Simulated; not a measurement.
# CH3O3Re: single points with varied inputs, part 2 of 2

Gaussian basis; the settings change from run to run.

### Step 7. PBE-QIDH/def2-TZVPD

Set apart from the defaults: atoms shaken by 0.15 Å.

in.yaml reads:

```yaml
crystal:
  periodic: [false, false, false]
  atoms:
    - {symbol: C, position_ang: [-1.140152, -0.068876, 0.653563]}
    - {symbol: Re, position_ang: [0.760035, -0.027312, -0.452965]}
    - {symbol: O, position_ang: [1.979983, -0.933812, -0.105927]}
    - {symbol: O, position_ang: [0.236215, -0.567257, -1.863694]}
    - {symbol: O, position_ang: [0.994656, 1.759469, -0.616394]}
    - {symbol: H, position_ang: [-1.106239, -0.961213, 0.476285]}
    - {symbol: H, position_ang: [-0.508289, 0.195726, 1.597485]}
    - {symbol: H, position_ang: [-1.422095, 0.513973, 0.133820]}
basis:
  gaussian: {orbitals: def2-TZVPD}
hamiltonian: {xc: {name: PBE-QIDH}}
output: {forces: true}
```

Started as:

```sh
> dft run in.yaml --threads 4 --pin off --events-out ev --progress --plain --max-ram 10444MiB
```

Output (excerpt; [...] marks lines left out):

```text
Functional definition: PBE-QIDH
  name "PBE-QIDH"
  cite "Brémond, Sancho-García, Pérez-Jiménez & Adamo, J. Chem. Phys. 141, 031101 (2014) doi:10.1063/1.4890314"
  cite "Perdew, Burke & Ernzerhof, Phys. Rev. Lett. 77, 3865 (1996) doi:10.1103/PhysRevLett.77.3865"
[...]
1578 factors; integrals over basis functions are off by at most 1.2e-3 eV
[...]
mean field -9330.37728551 eV, -342.8850408855 hartree, gradient 8.7e-6 eV, S^2 0.000000; 0 other end points of the search recorded, 0 dependent functions left out
4 core orbitals not correlated: weight in the atoms' cores, before any rotation towards them, 1.000 or more for the frozen orbitals, at most 0.000 for the correlated occupied ones
reference -9330.37730436 eV, -342.8850415783 hartree; 20, 20 occupied and 203, 203 virtual orbitals, 1578 factors
second order -45.17282717 eV of doubles, -0.00000000 eV of singles
[...]
Total energy: -9345.43491341 eV, -343.4383985047 hartree
Atom 0 at    -1.140152    -0.068876     0.653563 Å, force    11.857890    -4.185513    14.653511 eV/Å
Atom 1 at     0.760035    -0.027312    -0.452965 Å, force    -7.194503    13.848058     1.132365 eV/Å
Atom 2 at     1.979983    -0.933812    -0.105927 Å, force     9.556714    -6.821746     3.881573 eV/Å
Atom 3 at     0.236215    -0.567257    -1.863694 Å, force    -2.639645    -2.515464    -6.474359 eV/Å
Atom 4 at     0.994656     1.759469    -0.616394 Å, force     0.110219    -3.741098     0.746372 eV/Å
Atom 5 at    -1.106239    -0.961213     0.476285 Å, force    -1.610506   -10.358734    -1.301239 eV/Å
Atom 6 at    -0.508289     0.195726     1.597485 Å, force    -2.252262    -0.125545    -1.125732 eV/Å
Atom 7 at    -1.422095     0.513973     0.133820 Å, force    -7.827907    13.900041   -11.512489 eV/Å
Dipole moment:    -0.229636    -0.333901     0.343138 e Å
```

Run time: 18 s. Hardware: 4 threads of Arm Neoverse V1, shared host; peak memory 0.81 GiB.

Largest force 19.673 eV/Å, dipole 2.55 D.

### Step 8. wB97/def2-SVP

Options: unrestricted orbitals, the search for lower states set to full.

in.yaml reads:

```yaml
crystal:
  periodic: [false, false, false]
  atoms:
    - {symbol: C, position_ang: [-0.854917, -0.091610, 0.649838]}
    - {symbol: Re, position_ang: [0.790258, 0.084686, -0.600693]}
    - {symbol: O, position_ang: [1.995684, -0.897311, 0.075540]}
    - {symbol: O, position_ang: [0.277839, -0.459021, -2.122689]}
    - {symbol: O, position_ang: [1.203835, 1.728947, -0.596048]}
    - {symbol: H, position_ang: [-1.165746, -1.137524, 0.684431]}
    - {symbol: H, position_ang: [-0.579878, 0.247363, 1.650437]}
    - {symbol: H, position_ang: [-1.667075, 0.524460, 0.259194]}
basis:
  gaussian: {orbitals: def2-SVP}
magnetization: {spin_polarized: true, initial_magnetization: 0}
hamiltonian: {xc: {name: wB97}}
scf: {lower_state_search: full}
output: {forces: true}
```

Same command.

Output (excerpt; [...] marks lines left out):

```text
Functional definition: wB97
  name "wB97"
  cite "Chai & Head-Gordon, J. Chem. Phys. 128, 084106 (2008) doi:10.1063/1.2834918"
  cite "Becke, J. Chem. Phys. 107, 8554 (1997) doi:10.1063/1.475007"
[...]
  # The coefficients of nought are those of the uniform gas.
[...]
      + integral(e_c_pw_opposite_spin*poly(b97_u_opposite, 1, cos1, cos2, cos3, cos4))
1058 factors; their error is unknown
287 factors; integrals over basis functions are off by at most 1.5e-5 eV
[...]
mean field -9352.45104435 eV, -343.6962365610 hartree, gradient 2.1e-5 eV, S^2 0.000000; 4 other end points of the search recorded, 0 dependent functions left out
[...]
reference -9352.45102934 eV, -343.6962360094 hartree; 24, 24 occupied and 79, 79 virtual orbitals, 1058 factors
Total energy: -9352.45102934 eV, -343.6962360094 hartree
Atom 0 at    -0.854917    -0.091610     0.649838 Å, force     0.340241     0.036613    -0.258774 eV/Å
Atom 1 at     0.790258     0.084686    -0.600693 Å, force     0.370056     0.039513    -0.281137 eV/Å
Atom 2 at     1.995684    -0.897311     0.075540 Å, force    -0.326289     0.233031    -0.136052 eV/Å
Atom 3 at     0.277839    -0.459021    -2.122689 Å, force     0.087994     0.127339     0.394157 eV/Å
Atom 4 at     1.203835     1.728947    -0.596048 Å, force    -0.135406    -0.400381     0.025919 eV/Å
Atom 5 at    -1.165746    -1.137524     0.684431 Å, force    -0.121008    -0.330264     0.028770 eV/Å
Atom 6 at    -0.579878     0.247363     1.650437 Å, force     0.062606     0.103645     0.331485 eV/Å
Atom 7 at    -1.667075     0.524460     0.259194 Å, force    -0.278195     0.190504    -0.104368 eV/Å
Dipole moment:    -0.515577    -0.055243     0.391896 e Å
```

It took 16 s on 4 threads of Arm Neoverse V1, shared host; peak memory 0.39 GiB.

Largest force 0.466 eV/Å, dipole 3.12 D, ⟨S²⟩ 0.000.

### Step 9. wB97X-V/def2-mTZVPP

This run has charge -1, multiplicity 2, atoms shaken by 0.08 Å.

in.yaml reads:

```yaml
crystal:
  periodic: [false, false, false]
  atoms:
    - {symbol: C, position_ang: [-0.857465, -0.038140, 0.624778]}
    - {symbol: Re, position_ang: [0.671820, 0.015170, -0.611444]}
    - {symbol: O, position_ang: [2.030634, -0.921319, 0.042843]}
    - {symbol: O, position_ang: [0.186218, -0.411106, -2.136552]}
    - {symbol: O, position_ang: [1.279974, 1.797268, -0.648982]}
    - {symbol: H, position_ang: [-1.118806, -1.237423, 0.742107]}
    - {symbol: H, position_ang: [-0.456233, 0.319481, 1.666928]}
    - {symbol: H, position_ang: [-1.528315, 0.441660, 0.341543]}
basis:
  gaussian: {orbitals: def2-mTZVPP}
total_charge: -1
magnetization: {spin_polarized: true, initial_magnetization: 1}
hamiltonian: {xc: {name: wB97X-V}}
```

Same command.

Output (excerpt; [...] marks lines left out):

```text
Functional definition: wB97X-V
  name "wB97X-V"
  cite "Mardirossian & Head-Gordon, Phys. Chem. Chem. Phys. 16, 9904 (2014) doi:10.1039/C3CP54374A"
  cite "Becke, J. Chem. Phys. 107, 8554 (1997) doi:10.1063/1.475007"
  cite "Vydrov & Van Voorhis, J. Chem. Phys. 133, 244103 (2010) doi:10.1063/1.3521275"
[...]
      + integral(e_c_pw_opposite_spin*poly(b97_u_opposite, cos0, cos1)) + vv10(b, c)
1166 factors; their error is unknown
334 factors; integrals over basis functions are off by at most 8.4e-6 eV
[...]
mean field -9357.31053939 eV, -343.8748197097 hartree, gradient 3.5e-5 eV, S^2 0.758517; 2 other end points of the search recorded, 0 dependent functions left out
reference -9357.31053747 eV, -343.8748196393 hartree; 25, 24 occupied and 117, 118 virtual orbitals, 1166 factors
Total energy: -9357.31053747 eV, -343.8748196393 hartree
```

Wall time 29 s (4 threads of Arm Neoverse V1, shared host); peak memory 0.84 GiB.

⟨S²⟩ 0.759.

### Step 10. PBE0/x2c-TZVPPall

This run has atoms shaken by 0.08 Å, a point charge of 1.00 e beside it.

in.yaml reads:

```yaml
crystal:
  periodic: [false, false, false]
  atoms:
    - {symbol: C, position_ang: [-0.889888, -0.130587, 0.707958]}
    - {symbol: Re, position_ang: [0.839982, 0.133145, -0.490661]}
    - {symbol: O, position_ang: [2.003450, -0.931323, 0.079575]}
    - {symbol: O, position_ang: [0.426818, -0.346170, -2.101289]}
    - {symbol: O, position_ang: [1.218099, 1.551428, -0.627134]}
    - {symbol: H, position_ang: [-1.195365, -1.241349, 0.743034]}
    - {symbol: H, position_ang: [-0.449270, 0.148449, 1.709833]}
    - {symbol: H, position_ang: [-1.637214, 0.467634, 0.350681]}
basis:
  gaussian: {orbitals: x2c-TZVPPall, point_charges: [{charge: 1.00, position_ang: [5.400, 0.816, 0.853]}]}
hamiltonian: {xc: {name: PBE0}}
output: {forces: true}
```

Same command.

Output (excerpt; [...] marks lines left out):

```text
Functional definition: PBE0
  name "PBE0"
  cite "Adamo & Barone, J. Chem. Phys. 110, 6158 (1999) doi:10.1063/1.478522"
  cite "Perdew, Burke & Ernzerhof, Phys. Rev. Lett. 77, 3865 (1996) doi:10.1103/PhysRevLett.77.3865"
  parent pbe
[...]
1825 factors; their error is unknown
[...]
mean field -461538.74126146 eV, -16961.2358991636 hartree, gradient 5.3e-5 eV, S^2 0.000000; 0 other end points of the search recorded, 0 dependent functions left out
[...]
reference -461538.74130318 eV, -16961.2359006968 hartree; 54, 54 occupied and 209, 209 virtual orbitals, 1825 factors
Total energy: -461538.74130318 eV, -16961.2359006968 hartree
Relativity: scalar
Atom 0 at    -0.889888    -0.130587     0.707958 Å, force     3.120907    -2.657992     1.420167 eV/Å
Atom 1 at     0.839982     0.133145    -0.490661 Å, force    -9.417255   -22.303213    -2.666162 eV/Å
Atom 2 at     2.003450    -0.931323     0.079575 Å, force     2.432610    -0.581113     1.505911 eV/Å
Atom 3 at     0.426818    -0.346170    -2.101289 Å, force     0.146957     0.383904     1.980327 eV/Å
Atom 4 at     1.218099     1.551428    -0.627134 Å, force     6.377691    21.970217    -0.769562 eV/Å
Atom 5 at    -1.195365    -1.241349     0.743034 Å, force     0.578174     1.734485    -0.204877 eV/Å
Atom 6 at    -0.449270     0.148449     1.709833 Å, force    -1.027391    -0.090654    -0.695743 eV/Å
Atom 7 at    -1.637214     0.467634     0.350681 Å, force    -2.112237     1.665708    -0.520369 eV/Å
Dipole moment:    -0.733090     0.227349     0.439681 e Å
```

It took 11 s on 4 threads of Arm Neoverse V1, shared host; peak memory 1.2 GiB.

Largest force 24.356 eV/Å, dipole 4.25 D.

### Step 11. The runs in one table

| level | charge | multiplicity | geometry | functions | energy (eV) | time |
| --- | --- | --- | --- | --- | --- | --- |
| wB97X-V/def2-SVP | 0 | 1 | relaxed | 103 | -9350.371 | 3.7 s |
| B2GP-PLYP/def2-mTZVPP | 0 | 1 | relaxed, point charge | 142 | -9349.529 | 7.5 s |
| BHLYP/def2-SVPD | 0 | 1 | shaken | 148 | -9344.128 | 2.9 s |
| HF/ANO-RCC-VTZP | 0 | 1 | shaken | 266 | -461360.670 | 32 s |
| wB97/x2c-TZVPPall | 0 | 1 | shaken, point charge | 263 | -461598.502 | 12 s |
| PBE-QIDH/def2-TZVPD | 0 | 1 | shaken | 227 | -9345.435 | 18 s |
| wB97/def2-SVP | 0 | 1 | relaxed | 103 | -9352.451 | 16 s |
| wB97X-V/def2-mTZVPP | -1 | 2 | shaken | 142 | -9357.311 | 29 s |
| PBE0/x2c-TZVPPall | 0 | 1 | shaken, point charge | 263 | -461538.741 | 11 s |

### Step 12. Results

What follows sums up all 2 parts.

| quantity | value |
| --- | --- |
| runs | 9 |
| quickest | BHLYP/def2-SVPD, 2.9 s |
| slowest | HF/ANO-RCC-VTZP, 32 s |
| spread of total energies, same state and geometry | 2.1 eV |

In words: Run time spans a factor of 11, from BHLYP/def2-SVPD to HF/ANO-RCC-VTZP. The jobs differ in tasks and options as well as level. At the PBE0-D4/def2-TZVP geometry and in the same state, runs without warnings or point charges leave forces up to 0.47 eV/Å (wB97/def2-SVP), against 19.7 eV/Å where the atoms were moved.
